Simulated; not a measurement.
# Molecular dynamics of K3Pt2I10, charge -1

Input:

```yaml
accuracy: low
crystal:
  lattice:
    - [6.426467, -4.605998, 0.0]
    - [6.426467, 4.605998, 0.0]
    - [0.0, 0.0, 11.524978]
  atoms:
    - { symbol: K, position: [0.077338, 0.535802, 0.25] }
    - { symbol: K, position: [0.922662, 0.464198, 0.75] }
    - { symbol: K, position: [0.464198, 0.922662, 0.25] }
    - { symbol: Pt, position: [0.0, 0.0, 0.5] }
    - { symbol: Pt, position: [0.0, 0.0, 0.0] }
    - { symbol: I, position: [0.707555, 0.292445, 0.52141] }
    - { symbol: I, position: [0.292445, 0.707555, 0.47859] }
    - { symbol: I, position: [0.707555, 0.292445, 0.97859] }
    - { symbol: I, position: [0.292445, 0.707555, 0.02141] }
    - { symbol: I, position: [0.209124, 0.209124, 0.5] }
    - { symbol: I, position: [0.209124, 0.209124, 0.0] }
    - { symbol: I, position: [0.790876, 0.790876, 0.5] }
    - { symbol: I, position: [0.790876, 0.790876, 0.0] }
    - { symbol: I, position: [0.965845, 0.034155, 0.25] }
    - { symbol: I, position: [0.034155, 0.965845, 0.75] }
total_charge: -1
basis:
  ecutwfc: 420.0
kpoints:
  mp_grid: { grid: [2, 2, 1] }
hamiltonian:
  xc: pbesol
scf:
  occupations: { method: fermi_dirac, width: 0.05 }
  lower_state_search: "off"
  max_iter: 97
md:
  timestep: 3.0
  n_steps: 80
  ensemble: nvt_langevin
  temperature: 1800.0
  initial_velocities: maxwell_boltzmann
  seed: 856374
  friction: 0.5
```

Command:

```bash
$ dft run input.yaml --threads 2 --pin off --max-ram 5120MiB --backend cpu --events-out ev --progress --plain --runs-dir out
```

It starts from an unrelaxed structure (largest force component 0.48 eV/Å).

Output, in part (step lines):

```
md step     0: t =     0.00 fs  T =  1680.0 K  F+E_penalty+E_count = -103644.62885182 eV  E_kin = 3.257352 eV  (12 SCF iters)
md step     1: t =     3.00 fs  T =  1913.3 K  F+E_penalty+E_count = -103644.61827062 eV  E_kin = 3.709633 eV  (9 SCF iters)
md step     2: t =     6.00 fs  T =  1471.6 K  F+E_penalty+E_count = -103644.60607632 eV  E_kin = 2.853297 eV  (9 SCF iters)
md step     3: t =     9.00 fs  T =  1743.2 K  F+E_penalty+E_count = -103644.59339506 eV  E_kin = 3.379867 eV  (9 SCF iters)
md step     4: t =    12.00 fs  T =  1596.4 K  F+E_penalty+E_count = -103644.58313662 eV  E_kin = 3.095310 eV  (9 SCF iters)
md step     5: t =    15.00 fs  T =  1992.2 K  F+E_penalty+E_count = -103644.57867751 eV  E_kin = 3.862601 eV  (8 SCF iters)
md step     6: t =    18.00 fs  T =  2512.7 K  F+E_penalty+E_count = -103644.57289290 eV  E_kin = 4.871785 eV  (10 SCF iters)
md step     7: t =    21.00 fs  T =  2004.5 K  F+E_penalty+E_count = -103644.55662195 eV  E_kin = 3.886544 eV  (8 SCF iters)
[... lines left out ...]
md step    79: t =   237.00 fs  T =  1895.9 K  F+E_penalty+E_count = -103644.14890722 eV  E_kin = 3.675952 eV  (9 SCF iters)
md step    80: t =   240.00 fs  T =  1511.2 K  F+E_penalty+E_count = -103644.18123093 eV  E_kin = 2.930121 eV  (9 SCF iters)
```

The steps, from the saved trajectory:

```
time (fs)  T (K)  potential energy less start (eV)
      0.0   1680                             0.000
      6.0   1472                             0.023
     12.0   1596                             0.046
     18.0   2513                             0.056
     24.0   1276                             0.093
     30.0   1759                             0.079
     36.0   2130                             0.098
     42.0   1505                             0.117
     48.0   1645                             0.192
     54.0   2686                             0.255
     60.0   1445                             0.297
     66.0   1670                             0.343
     72.0   1875                             0.420
     78.0   1768                             0.484
     84.0   1285                             0.529
     90.0   1798                             0.580
     96.0   1014                             0.537
    102.0   1444                             0.568
    108.0   1553                             0.617
    114.0   1211                             0.624
    120.0   1873                             0.693
    126.0   1570                             0.697
    132.0   2485                             0.600
    138.0   1463                             0.585
    144.0   2376                             0.641
    150.0   1685                             0.614
    156.0   2047                             0.601
    162.0   1862                             0.560
    168.0   2019                             0.606
    174.0   1875                             0.662
    180.0   1626                             0.716
    186.0   1855                             0.710
    192.0   1654                             0.693
    198.0   1921                             0.709
    204.0   1606                             0.716
    210.0   1606                             0.762
    216.0   2561                             0.731
    222.0   1558                             0.709
    228.0   1375                             0.649
    234.0   1926                             0.524
    240.0   1511                             0.448
```

All steps were run. A run of 0.24 ps of so small a system gives no equilibrium averages. The friction is so strong that the motion is overdamped, so the time scale means little. Limits of this set-up: coarse k mesh, low accuracy level, charged cell in a uniform background, uncorrected.

Mean squared displacements from the first frame to the last, about the centre of mass: K 0.08 Å², Pt 0.00 Å², I 0.03 Å².

Last frame:

```xyz
15
Lattice="6.4265 -4.6060 0.0000 6.4265 4.6060 0.0000 0.0000 0.0000 11.5250" Properties=species:S:1:pos:R:3
K 4.031 2.304 2.912
K 9.168 -1.896 8.620
K 8.712 1.952 2.878
Pt -0.051 -0.018 5.820
Pt -0.033 0.035 0.022
I 6.587 -1.917 6.120
I 6.646 1.820 5.417
I 6.575 -1.970 11.205
I 6.362 1.867 0.307
I 2.592 0.121 5.899
I 2.602 -0.018 0.050
I 10.235 -0.044 5.710
I 10.035 -0.219 0.182
I 6.463 -4.113 2.886
I 6.405 4.240 8.706
```

Run time: 12 min on 2 threads of Intel(R) Xeon(R) 6975P-C (Granite Rapids) (shared host), peak memory 1.5 GiB.
